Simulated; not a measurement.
# TiAu (Pmma): seeking the equilibrium cell

Aim: the volume at which the pressure of TiAu (Pmma) vanishes.

Program: an electronic-structure code. Level of theory: DFT PBE, scalar-relativistic, plane waves, PAW. These are calculated values, not measurements.

## Step 1: The system as given

It takes space group Pmma (No. 51, orthorhombic). The conventional cell has a = 4.615 Å, b = 2.955 Å, c = 4.948 Å, α = 90.00°, β = 90.00°, γ = 90.00°. Ti (site symmetry mm2) has 8 Au at 2.83 to 2.90 Å and 4 Ti at 2.91 to 2.96 Å as nearest neighbours. Au (site symmetry mm2) has 8 Ti at 2.83 to 2.90 Å and 4 Au at 2.89 to 2.96 Å as nearest neighbours.

Coordinates:

```cif
data_structure
_symmetry_space_group_name_H-M 'Pmma'
_symmetry_Int_Tables_number 51
_cell_length_a 4.6151
_cell_length_b 2.9552
_cell_length_c 4.9475
_cell_angle_alpha 90.000
_cell_angle_beta 90.000
_cell_angle_gamma 90.000
_cell_volume 67.48
loop_
_atom_site_label
_atom_site_type_symbol
_atom_site_symmetry_multiplicity
_atom_site_Wyckoff_symbol
_atom_site_fract_x
_atom_site_fract_y
_atom_site_fract_z
_atom_site_occupancy
Ti1 Ti 2 e 0.25000 0.00000 0.82019 1
Au1 Au 2 f 0.25000 0.50000 0.32411 1
```

The moments start at Ti 1.00 μB.

## Step 2: First run, at the start cell

Input file input.yaml:

```yaml
crystal:
  lattice:
    - [4.61507137, 0.0, 0.0]
    - [0.0, 2.9551944, 0.0]
    - [0.0, 0.0, 4.947513]
  atoms:
    - { symbol: Ti, position: [0.25, 0.0, 0.82019051], spin: 1.0 }
    - { symbol: Ti, position: [0.75, 0.0, 0.17980949], spin: 1.0 }
    - { symbol: Au, position: [0.25, 0.5, 0.32411048] }
    - { symbol: Au, position: [0.75, 0.5, 0.67588952] }
basis:
  ecutwfc: 420
  ecutrho_ratio: 4
kpoints:
  mp_grid: { grid: [10, 14, 8] }
hamiltonian:
  xc: pbe
scf:
  occupations: { method: gaussian, width: 0.05 }
output:
  forces: true
  stress: true
  eigenvalues: true
  populations: true
magnetization:
  spin_polarized: true
relax:
  f_tol: 0.01
  max_steps: 60
  cell: { stress_tol: 0.04 }
```

The run is started by

```console
dft run input.yaml --threads 4 --pin off --max-ram 10240MiB --backend cpu --events-out ev --progress --plain --runs-dir out
```

Standard output:

```text
Warning: RAYON_NUM_THREADS=4 ignored (pool sized by the plan → 4); use --threads N
Engine: dft, x86_64-unknown-linux-gnu
Pseudopotentials: kind: paw
Pseudopotential: Ti, paw, valence charge 12, recommended cutoff 420 eV (normal), Ti.paw
Pseudopotential: Au, paw, valence charge 19, recommended cutoff 420 eV (normal), Au.paw
Functional definition: PBE
  parameter kappa = 0.804
  parameter beta = 0.06672455060314922
  exchange = pbe_x(kappa = kappa, mu = beta*pi^2/3)
  correlation = pbe_c(beta = beta)
Crystal: 4 atoms, lattice volume = 67.476 Å³
Basis set: ecut = 420 eV, 1311 PW (Γ), exchange–correlation on 64×40×72 points (8 copies of the dense FFT grid, shifted against one another)
Bands: 39, of which v1, the nominal top of the filled ones, is band 31 counted from 1 (30 counted from 0)
Symmetry: 8 space group operations
Space group: Pmma (ITA 51), of the structure as read, at distance tolerance 4.1e-5 Å
Magnetic group: BNS 51.289 (UNI 387), of the structure as read, at distance tolerance 4.1e-5 Å
k-points: 240 of 1120
Non-local potential: Ti, projectors of the file, l = 0: 3, l = 1: 2, l = 2: 3, l = 3: 1
Non-local potential: Au, projectors of the file, l = 0: 3, l = 1: 2, l = 2: 2, l = 3: 1
PAW form: soft (Blöchl's): semilocal exchange-correlation on the pseudo side does not see the compensation charge
PAW one-centre angular grid: Ti, 590 points (default); XC on 64 Gauss nodes
PAW one-centre angular grid: Au, 590 points (default); XC on 64 Gauss nodes
Initial density: superposition of atomic densities (chi_scale 0.1, normalization cell, long waves kept (reshape's long-wave potential 0.01 eV rms))
Starting moments: Σ|m| = 2 μB on 2 of 4 sites
Initial wavefunctions: pseudopotential atomic-orbital guess
Functional: x = pbe(κ = 0.804, μ = 0.2195149727645171), c = pbe(β = 0.06672455060314922)
SCF iter   1: F=—  HF=-31309.309374 eV  |F-HF|=—  |Δ(HF+E_count)|=         —  Δρ=1.45e-1 (↑1.43e-1 ↓1.45e-1)  dr2=1.10e2  dr2_m=7.67e-2  M=1.187 μB ∫|m|=1.636 μB  β_m=0.30  ethr=3.10e-3  ⟨swp⟩=4.1  Hψ=56940  notcnv=0
Mixer restart at iter 1: flushing history
preconditioner: auto → Kerker (q_TF=auto, 2.690 Å⁻¹)  [metal: Δε(μ)=0.004 eV  Ē_g=4.883 eV  σ=0.050 eV  W_gap=0.04  n_scr=20 (ndim 8)  ℏωp=24.8 eV  f_vac=0.000  D(μ)=3.86/eV (n_scr^D=38)]
spin=Collinear: Kerker preconditioning applied to the charge; magnetization (m = ρ↑ − ρ↓) channel mixes plain (no charge-response kernel on spin).
SCF iter   2: F=—  HF=-31302.629252 eV  |F-HF|=—  |Δ(HF+E_count)|=    6.68e0  Δρ=6.06e-2 (↑5.53e-2 ↓6.06e-2)  dr2=2.13e1  dr2_m=5.92e-2  M=1.529 μB ∫|m|=1.618 μB  β_m=0.39  ethr=3.10e-3  ⟨swp⟩=3.1  Hψ=43470  notcnv=0  defer=758
SCF iter   3: F=—  HF=-31299.606187 eV  |F-HF|=—  |Δ(HF+E_count)|=    3.02e0  Δρ=2.00e-2 (↑2.00e-2 ↓1.69e-2)  dr2=1.60e0  dr2_m=2.49e-2  M=1.640 μB ∫|m|=1.667 μB  β_m=0.65  ethr=3.10e-3  ⟨swp⟩=2.9  Hψ=34422  notcnv=0  defer=778
SCF iter   4: F=—  HF=-31299.542853 eV  |F-HF|=—  |Δ(HF+E_count)|=   6.33e-2  Δρ=9.66e-3 (↑9.66e-3 ↓8.82e-3)  dr2=2.76e-1  dr2_m=3.33e-3  M=1.661 μB ∫|m|=1.694 μB  β_m=0.65  ethr=2.59e-3  ⟨swp⟩=2.1  Hψ=40482  notcnv=0  defer=814
SCF iter   5: F=—  HF=-31299.609999 eV  |F-HF|=—  |Δ(HF+E_count)|=         —  Δρ=5.95e-3 (↑3.61e-3 ↓5.95e-3)  dr2=6.79e-2  dr2_m=5.47e-3  M=1.762 μB ∫|m|=1.797 μB  β_m=0.65  ethr=4.46e-4  ⟨swp⟩=2.5  Hψ=27285  notcnv=0  defer=805
Mixer restart at iter 5: flushing history
SCF iter   6: F=—  HF=-31299.608164 eV  |F-HF|=—  |Δ(HF+E_count)|=   1.83e-3  Δρ=2.66e-3 (↑2.39e-3 ↓2.66e-3)  dr2=7.41e-3  dr2_m=2.61e-3  M=1.797 μB ∫|m|=1.835 μB  β_m=0.79  ethr=1.09e-4  ⟨swp⟩=2.2  Hψ=28216  notcnv=0  defer=790
SCF iter   7: F=—  HF=-31299.607610 eV  |F-HF|=—  |Δ(HF+E_count)|=   5.55e-4  Δρ=8.00e-4 (↑6.99e-4 ↓8.00e-4)  dr2=1.57e-3  dr2_m=2.14e-4  M=1.815 μB ∫|m|=1.856 μB  β_m=0.87  ethr=1.20e-5  ⟨swp⟩=2.0  Hψ=32405  notcnv=0  defer=794
SCF iter   8: F=—  HF=-31299.607539 eV  |F-HF|=—  |Δ(HF+E_count)|=   7.07e-5  Δρ=2.79e-4 (↑2.79e-4 ↓2.15e-4)  dr2=4.27e-4  dr2_m=4.14e-6  M=1.822 μB ∫|m|=1.865 μB  β_m=0.93  ethr=2.53e-6  ⟨swp⟩=2.0  Hψ=26462  notcnv=0  defer=794
SCF iter   9: F=—  HF=-31299.607456 eV  |F-HF|=—  |Δ(HF+E_count)|=   8.25e-5  Δρ=2.01e-4 (↑2.01e-4 ↓1.04e-4)  dr2=6.83e-5  dr2_m=2.40e-6  M=1.820 μB ∫|m|=1.864 μB  β_m=0.97  ethr=6.89e-7  ⟨swp⟩=2.0  Hψ=25949  notcnv=0  defer=794
SCF iter  10: F=—  HF=-31299.607466 eV  |F-HF|=—  |Δ(HF+E_count)|=   9.18e-6  Δρ=4.84e-5 (↑4.84e-5 ↓3.25e-5)  dr2=5.05e-6  dr2_m=2.66e-7  M=1.820 μB ∫|m|=1.864 μB  β_m=0.98  ethr=1.10e-7  ⟨swp⟩=2.0  Hψ=28694  notcnv=0  defer=794
SCF iter  11: F=—  HF=-31299.607465 eV  |F-HF|=—  |Δ(HF+E_count)|=   4.96e-7  Δρ=1.30e-5 (↑1.15e-5 ↓1.30e-5)  dr2=5.57e-7  dr2_m=1.53e-8  M=1.820 μB ∫|m|=1.864 μB  β_m=0.99  ethr=8.15e-9  ⟨swp⟩=2.0  Hψ=26001  notcnv=0  defer=794
SCF iter  12: F=—  HF=-31299.607465 eV  |F-HF|=—  |Δ(HF+E_count)|=   1.93e-8  Δρ=3.03e-6 (↑3.03e-6 ↓2.26e-6)  dr2=2.71e-8  dr2_m=3.00e-10  M=1.820 μB ∫|m|=1.864 μB  β_m=1.00  ethr=8.98e-10  ⟨swp⟩=2.0  Hψ=25479  notcnv=0  defer=794
SCF iter  13: F=-31299.607465 eV  HF=-31299.607465 eV  |F-HF|=1.16e-10  |Δ(HF+E_count)|=   1.18e-9  Δρ=5.91e-7 (↑5.91e-7 ↓4.20e-7)  dr2=4.43e-10  dr2_m=3.83e-11  M=1.820 μB ∫|m|=1.863 μB  ethr=4.37e-11  ⟨swp⟩=8.1  Hψ=66379  notcnv=0
SCF 1 converged in 13 iterations: F = -31299.607465 eV  dr2 = 4.43e-10
relax step   1: F+E_penalty+E_count = -31299.60746514 eV  Δ(F+E_penalty+E_count) = +0.000e0 eV  max|allowed force component| = 1.237e-1 eV/Å  Δτ_max = 0.0000 Å  P = +1.910 GPa  Ω = 67.476 Å³  (13 SCF iters, dr2 threshold 1.00e-7 eV, accepted)
[... 17 lines left out ...]
relax step   2: F+E_penalty+E_count = -31299.60207844 eV  Δ(F+E_penalty+E_count) = +5.387e-3 eV  max|allowed force component| = 1.219e-1 eV/Å  Δτ_max = 0.0486 Å  P = -2.790 GPa  Ω = 69.956 Å³  energy of the carried Pulay correction = -6.638e-4 eV  (8 SCF iters, dr2 threshold 4.00e-7 eV, rejected (line search))
[... 19 lines left out ...]
relax step   3: F+E_penalty+E_count = -31299.61847737 eV  Δ(F+E_penalty+E_count) = -1.101e-2 eV  max|allowed force component| = 3.653e-2 eV/Å  Δτ_max = 0.0246 Å  P = -0.006 GPa  Ω = 68.440 Å³  energy of the carried Pulay correction = -2.608e-4 eV  (12 SCF iters, accepted)
[... 13 lines left out ...]
relax step   4: F+E_penalty+E_count = -31299.61899732 eV  Δ(F+E_penalty+E_count) = -5.200e-4 eV  max|allowed force component| = 1.535e-2 eV/Å  Δτ_max = 0.0061 Å  P = -0.075 GPa  Ω = 68.501 Å³  energy of the carried Pulay correction = -2.774e-4 eV  (7 SCF iters, dr2 threshold 1.49e-7 eV, accepted)
[... 12 lines left out ...]
relax step   5: F+E_penalty+E_count = -31299.61912407 eV  Δ(F+E_penalty+E_count) = -1.267e-4 eV  max|allowed force component| = 4.119e-3 eV/Å  Δτ_max = 0.0034 Å  P = -0.008 GPa  Ω = 68.487 Å³  energy of the carried Pulay correction = -2.734e-4 eV  (6 SCF iters, dr2 threshold 9.53e-8 eV, accepted)
[... 13 lines left out ...]
relax step   6: F+E_penalty+E_count = -31299.61937402 eV  Δ(F+E_penalty+E_count) = -2.500e-4 eV  max|allowed force component| = 4.100e-3 eV/Å  Δτ_max = 0.0000 Å  P = -0.010 GPa  Ω = 68.487 Å³  stress off target by 1.17e-2 GPa  SCF on the basis re-selected at this cell (its energy is not comparable with the rows above)  (7 SCF iters)
basis re-selected at this cell: Δ(F+E_penalty+E_count) = -2.500e-4 eV, ΔP = -0.002 GPa vs the last step (what re-selecting the basis moved, of the pressure what is left beyond the Pulay correction that the steps carried, after the strain that the cell walked since its last selection, with what the two solves' SCF thresholds leave and, on support functions, any second-order correction that the steps lacked; it is no measure of the basis error at this ecutwfc). The dense FFT grid was sized anew with the basis: this SCF ran on 32×24×36 points, the steps before it on 32×20×36, so part of this shift can come from that change (see relax.cell in the input reference). This SCF's stress stands 1.17e-2 GPa from its target on what of the cell is left free (relax.cell.stress_tol is 4.00e-2 GPa) and its largest allowed force component is 4.10e-3 eV/Å (relax.f_tol is 1.00e-2 eV/Å): within both
SCF converged after 7 iterations
Magnetization: 1.7837 μB (31.8918 up, 30.1082 down)
Absolute magnetization: 1.8265 μB (∫|ρ↑−ρ↓|, with the PAW one-centre terms)
Spin contamination: 0.0264 ħ² per cell (⟨S²⟩ above its minimum at these occupations)
Per-site moments (μB) at R_I (Å): [(0.7094282290024181, 1.1688649269817195), (0.709428229002418, 1.1688649269817195), (0.028363618227175924, 1.1688649269817195), (0.028363618227176025, 1.1688649269817195)]
Free energy (F): -31299.619374 eV
Harris-Foulkes:  -31299.619374 eV  (|F-HF|=0.00e0)
Internal energy: -31299.615338 eV  (E = F + TS)
E sigma→0 (E₀):  -31299.617356 eV
Entropy (-TS):   -0.004036 eV (-1.009 meV/atom)
Fermi energy:    17.359783 eV
--- Per-component energies (eV) ---
  E_band       = -791.894807
  E_kinetic    = 1750.802566
  E_local      = -5364.860902  (includes V_loc(G=0)·N_el)
  E_nonlocal   = 158.043986
  E_hartree    = 2260.423074
  E_xc         = -653.314035
  E_vxc        = -797.547141  (∫ρ·V_xc dr)
  E_paw        = -21504.566473  (= ΣΔE_a)
  E_vpaw       = -1059.182557  (= ΣTr[D̂ρ^β])
  E_aug_tail   = 0.003122  (compensation charges beyond the density's cutoff)
  E_ewald      = -7946.146676
  E_smearing   = -0.004036  (= −TS)
  E_closure    = -0.000000  (closes the sum)
  Σ components = -31299.619374   (vs F -31299.619374, Δ=0.00e0)
--- Forces (eV/Å), atoms counted from 1 ---
  atom   1  Ti     0.00000000     0.00000000     0.00204936
  atom   2  Ti     0.00000000     0.00000000    -0.00204936
  atom   3  Au     0.00000000     0.00000000    -0.00410015
  atom   4  Au     0.00000000     0.00000000     0.00410015
  max |Σ_I F_I| component: 0.00e0 eV/Å
--- Stress (GPa, compression-positive) ---
       -0.009535       0.000000       0.000000
        0.000000      -0.008545       0.000000
        0.000000       0.000000      -0.011675
  P = ⅓ Tr σ = -0.0099 GPa (-0.099 kbar)
--- Band table (eV; the first three rows and the last of 480) ---
  k-point 0 ↑: bands = ["-88.8578", "-88.8545", "-40.3103", "-40.2827", "-40.2534", "-40.2499", "-40.1953", "-40.1871", "-40.1324", "-40.0943", "-16.4710", "-16.4263", "-16.3163", "-16.2920", "-16.2465", "-16.2198", "8.6317", "10.9340", "11.0240", "11.1243", "11.2527", "12.7544", "12.9295", "12.9361", "13.3884", "13.5392", "13.5851", "14.5825", "16.0652", "16.6683", "16.9408", "16.9635", "17.0246", "18.7057", "19.1438", "19.1528", "19.4080", "19.5680", "19.9126"]
[... 3 lines left out ...]
--- Relaxed structure (5 steps of the walk, 4 accepted, 1 SCFs on fresh bases) ---
  F+E_penalty+E_count = -31299.61937402 eV   max|allowed force component| = 4.100e-3 eV/Å   (the final SCF, on the basis selected at the relaxed cell)
  cell:  # Å, volume = 68.4868 Å³
    - [4.627687814410221, 0.0, 0.0]
    - [0.0, 2.993568562990228, 0.0]
    - [0.0, 0.0, 4.94371770679502]
  atoms:
    - { symbol: Ti, position: [0.24999999999999997, 0.0, 0.8132961271965428] }
    - { symbol: Ti, position: [0.75, 0.0, 0.18670387280345715] }
    - { symbol: Au, position: [0.24999999999999997, 0.49999999999999994, 0.3201330408464759] }
    - { symbol: Au, position: [0.75, 0.49999999999999994, 0.6798669591535239] }
--- Löwdin populations: 4 sites ---
  site symbol       q [e]    m [muB]
     0     Ti     11.8647     0.8690
     1     Ti     11.8647     0.8690
     2     Au     18.7210     0.0144
     3     Au     18.7210     0.0144
  spilling = 0.013363 (of n_electrons = 62.000000)
```

Wall time 36 s (4 threads of AMD EPYC 9R45 (Zen 5), shared host); peak memory 1.2 GiB.

Step by step:

| step | energy from step 1 (meV/atom) | largest force component (eV/Å) | pressure (GPa) | volume (Å³/atom) |
| --- | --- | --- | --- | --- |
| 1 | 0.0 | 0.124 | 1.91 | 16.869 |
| 2 | 1.3 | 0.122 | -2.79 | 17.489 |
| 3 | -2.8 | 0.037 | -0.01 | 17.110 |
| 4 | -2.9 | 0.015 | -0.08 | 17.125 |
| 5 | -2.9 | 0.004 | -0.01 | 17.122 |
| 6 | -3.0 | 0.004 | -0.01 | 17.122 |

Step 1 is the start. Step 2 was tried and not accepted. Step 6 repeats the geometry before it on a plane-wave basis chosen anew for the final cell, which shifts the energy by -0.1 meV/atom.

Read off: volume 17.122 Å³/atom, pressure -0.01 GPa, metallic, moments in the atoms' spheres Ti 0.71 μB.

## Step 3: What came out

```
              quantity                                                                      value
                volume                                                             17.122 Å³/atom
              pressure                                                                  -0.01 GPa
     conventional cell  a = 4.628 Å, b = 2.994 Å, c = 4.944 Å, α = 90.00°, β = 90.00°, γ = 90.00°
       gap on the mesh                                                               none (metal)
moments in the spheres                                                                 Ti 0.71 μB
```

**Reading.** The volume went from 16.87 to 17.12 Å³/atom (+1.5 %), where 0.01 GPa is left. Only the order of the starting moments is followed; others weren't tried in this session. Spin–orbit coupling is left out, though the cell holds Au; in elements this heavy it can shift levels and gaps by tenths of an eV.
